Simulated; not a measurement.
# Y2Ni7 (R-3m): from the first guess to the electronic structure

Aim: bring Y2Ni7 (R-3m) to zero pressure, then compute its bands, density of states and charges.

Method: DFT r²SCAN, scalar-relativistic, plane waves, PAW (the target; the first runs use scalar-relativistic PBE).

**Measured values to compare with.**

Y₂Ni₇, rhombohedral Gd₂Co₇-type phase (R-3m): measured structure, magnetism and heat capacity

Y₂Ni₇ is a ferromagnet at low temperature, described as weak and itinerant [1]. In an annealed arc-melted polycrystal, the temperature derivative of the susceptibility, measured in 2 kOe, puts the Curie temperature near 53 K [1]. In single crystals grown from calcium flux, with about 2% Ca by EDX, the magnetization rises strongly on cooling below 55 K [2]. The two figures rest on different criteria and agree well.

Rietveld refinement of powder X-ray data gives, on hexagonal axes, a = 4.952 Å and c = 36.230 Å for the polycrystal [1], and a = 4.9465(3) Å and c = 36.260(2) Å for a single-phase sample that microprobe analysis shows to be slightly nickel-poor [3]. The differences have opposite signs in a and c, so they are not a uniform scaling of the cell.

The ordered moment is small. The flux-grown crystals saturate quickly at 0.51 μB per formula unit at 2 K [2], or about 0.07 μB per Ni. The polycrystal reaches 0.06 μB per Ni at 4 K and 50 kOe without full saturation, which the source tentatively links to itinerancy [1]. Spin fluctuations probably keep these moments below that of a static mean-field calculation. The Curie–Weiss effective moment, 0.93 μB per Ni from data above 200 K [1], is a paramagnetic quantity, not a measure of the ordered moment itself.

A low-temperature heat capacity fit with electronic, spin-wave and lattice terms gives a linear coefficient of 52.3 mJ/(mol K²), which the source calls enhanced [1]. The Debye temperature of 306 K derived from the same fit [1] is doubtful: the printed T³ coefficient and formula, with nine atoms per formula unit, give roughly 330 K.

Sources

[1] "Investigation of weak itinerant ferromagnetism and critical behavior of Y$_2$Ni$_7$" (2011, arXiv:1111.6343)
[2] "Single crystal growth from light, volatile, and reactive materials using lithium and calcium flux" (2014, arXiv:1402.6004)
[3] "Improvement of reversible H storage capacity by fine tuning of the composition in the pseudo-binary systems A2-xLaxNi7 (A = Gd, Sm, Y, Mg)" (2021, arXiv:2102.04161)

The values used for the comparison:

“Improvement of reversible H storage capacity by fine tuning of the composition in the pseudo-binary systems A2-xLaxNi7 (A = Gd, Sm, Y, Mg)”, 2021, arxiv:2102.04161 reports, for a powder of Y2Ni7: lattice constant a 4.9465 ± 0.0003 Å; lattice constant c 36.26 ± 0.002 Å.

How close the calculation comes is told below.

## Step 1: The system as given

The structure is trigonal, space group R-3m (No. 166). The conventional cell has a = 4.938 Å, b = 4.938 Å, c = 36.107 Å, α = 90.00°, β = 90.00°, γ = 120.00°. Y (site symmetry 3m) has 18 Ni at 2.86 to 3.27 Å as nearest neighbours. Y (site symmetry 3m) is surrounded by 12 Ni at 2.82 to 3.11 Å and 3 Y at 3.18 Å. Ni (site symmetry 3m) has 6 Ni at 2.43 to 2.45 Å as nearest neighbours. Ni (site symmetry 3m) is surrounded by 6 Ni at 2.44 Å. Ni (site symmetry m) has 7 Ni at 2.43 to 2.51 Å as nearest neighbours. Around Ni (site symmetry 2/m) lie 8 Ni at 2.44 to 2.47 Å. Around Ni (site symmetry -3m) lie 6 Ni at 2.51 Å.

As a file:

```xyz
18
Lattice="2.4689 1.4254 12.0356 -2.4689 1.4254 12.0356 0.0000 -2.8509 12.0356" Properties=species:S:1:pos:R:3 pbc="T T T"
Y     0.0000    0.0000    1.8211
Y     0.0000    0.0000   30.7933
Y     0.0000    0.0000   34.2858
Y     0.0000    0.0000    5.3136
Ni    0.0000    0.0000   10.0442
Ni    0.0000    0.0000   22.0878
Ni    1.2373   -0.7144   15.9940
Ni    0.0000    0.0000   14.0190
Ni    0.0000    1.4254   12.0356
Ni    1.2373    0.7144   20.1128
Ni    0.0000    0.0000   18.0534
Ni   -1.2373   -0.7144   15.9940
Ni    0.0000    0.0000   26.0626
Ni   -1.2373    0.7144   20.1128
Ni    0.0000    1.4287   15.9940
Ni    1.2345   -0.7127   12.0356
Ni   -1.2345   -0.7127   12.0356
Ni    0.0000   -1.4287   20.1128
```

Starting moments: Ni 0.80 μB.

## Step 2: Full relaxation (PBE, 6×6×6 mesh)

The input, input.yaml:

```yaml
crystal:
  lattice:
    - [2.468942016, 1.4254443375, 12.0356145209]
    - [-2.468942016, 1.4254443375, 12.0356145209]
    - [0.0, -2.8508886751, 12.0356145209]
  atoms:
    - { symbol: "Y", position: [0.050436, 0.050436, 0.050436] }
    - { symbol: "Y", position: [0.852838, 0.852838, 0.852838] }
    - { symbol: "Y", position: [0.949564, 0.949564, 0.949564] }
    - { symbol: "Y", position: [0.147162, 0.147162, 0.147162] }
    - { symbol: Ni, position: [0.278181, 0.278181, 0.278181], spin: 0.8 }
    - { symbol: Ni, position: [0.611735, 0.611735, 0.611735], spin: 0.8 }
    - { symbol: Ni, position: [0.610012, 0.108866, 0.610012], spin: 0.8 }
    - { symbol: Ni, position: [0.388265, 0.388265, 0.388265], spin: 0.8 }
    - { symbol: Ni, position: [0.5, 0.5, 0.0], spin: 0.8 }
    - { symbol: Ni, position: [0.891134, 0.389988, 0.389988], spin: 0.8 }
    - { symbol: Ni, position: [0.5, 0.5, 0.5], spin: 0.8 }
    - { symbol: Ni, position: [0.108866, 0.610012, 0.610012], spin: 0.8 }
    - { symbol: Ni, position: [0.721819, 0.721819, 0.721819], spin: 0.8 }
    - { symbol: Ni, position: [0.389988, 0.891134, 0.389988], spin: 0.8 }
    - { symbol: Ni, position: [0.610012, 0.610012, 0.108866], spin: 0.8 }
    - { symbol: Ni, position: [0.5, 0.0, 0.5], spin: 0.8 }
    - { symbol: Ni, position: [0.0, 0.5, 0.5], spin: 0.8 }
    - { symbol: Ni, position: [0.389988, 0.389988, 0.891134], spin: 0.8 }
basis:
  ecutwfc: 420
  ecutrho_ratio: 4
kpoints:
  mp_grid: { grid: [6, 6, 6] }
hamiltonian:
  xc: pbe
scf:
  occupations: { method: gaussian, width: 0.05 }
output:
  forces: true
  stress: true
  eigenvalues: true
  populations: true
magnetization:
  spin_polarized: true
relax:
  f_tol: 0.03
  max_steps: 60
  cell: { stress_tol: 0.3 }
```

Launch:

```
dft run input.yaml --threads 8 --pin off --max-ram 22528MiB --backend cpu --events-out ev --progress --plain --runs-dir out
```

The log of the run, shortened:

```text
Warning: RAYON_NUM_THREADS=8 ignored (pool sized by the plan → 8); use --threads N
[...]
Pseudopotentials: kind: paw
Pseudopotential: Y, paw, valence charge 11, recommended cutoff 420 eV (normal), Y.paw
Pseudopotential: Ni, paw, valence charge 18, recommended cutoff 420 eV (normal), Ni.paw
Functional definition: PBE
[...]
Crystal: 18 atoms, lattice volume = 254.144 Å³
Basis set: ecut = 420 eV, 4961 PW (Γ), FFT grids on a1−a3, a2−a3, a3, exchange–correlation on 72×72×180 points (8 copies of the dense FFT grid, shifted against one another)
Bands: 185, of which v1, the nominal top of the filled ones, is band 148 counted from 1 (147 counted from 0)
Symmetry: 12 space group operations
[...]
    - { symbol: Ni, position: [0.39016984830209944, 0.39016984830209944, 0.8911587220899271] }
--- Löwdin populations: 18 sites ---
  site symbol       q [e]    m [muB]
     0      Y     11.0221    -0.0661
     1      Y     11.0961    -0.0599
     2      Y     11.0221    -0.0661
     3      Y     11.0961    -0.0599
     4     Ni     17.7876     0.2425
     5     Ni     17.7780     0.2526
     6     Ni     17.7689     0.1556
     7     Ni     17.7780     0.2526
     8     Ni     17.7798     0.3659
     9     Ni     17.7689     0.1556
    10     Ni     17.7318     0.0934
    11     Ni     17.7689     0.1556
    12     Ni     17.7876     0.2425
    13     Ni     17.7689     0.1556
    14     Ni     17.7689     0.1556
    15     Ni     17.7798     0.3659
    16     Ni     17.7798     0.3659
    17     Ni     17.7689     0.1556
  spilling = 0.009959 (of n_electrons = 296.000000)
```

Wall time 3.9 min (8 threads of Arm Neoverse V1, shared host); peak memory 3.5 GiB.

The steps of the relaxation:

| step | energy from step 1 (meV/atom) | largest force component (eV/Å) | pressure (GPa) | volume (Å³/atom) |
| --- | --- | --- | --- | --- |
| 1 | 0.0 | 0.050 | 0.99 | 14.119 |
| 2 | 0.0 | 0.178 | 0.13 | 14.209 |
| 3 | -0.3 | 0.024 | 0.10 | 14.210 |
| 4 | -0.4 | 0.024 | 0.10 | 14.210 |

Step 1 is the start. Step 4 repeats the geometry before it on a plane-wave basis chosen anew for the final cell, which leaves the energy as it was. The run keeps the 12 symmetry operations that it found, so it can't reach a distortion that breaks them.

This gives: volume 14.210 Å³/atom, pressure 0.10 GPa, metallic, moments in the atoms' spheres Ni 0.24, 0.25, 0.16, 0.37, 0.09 μB.

(Continued in part 2 of 4.)
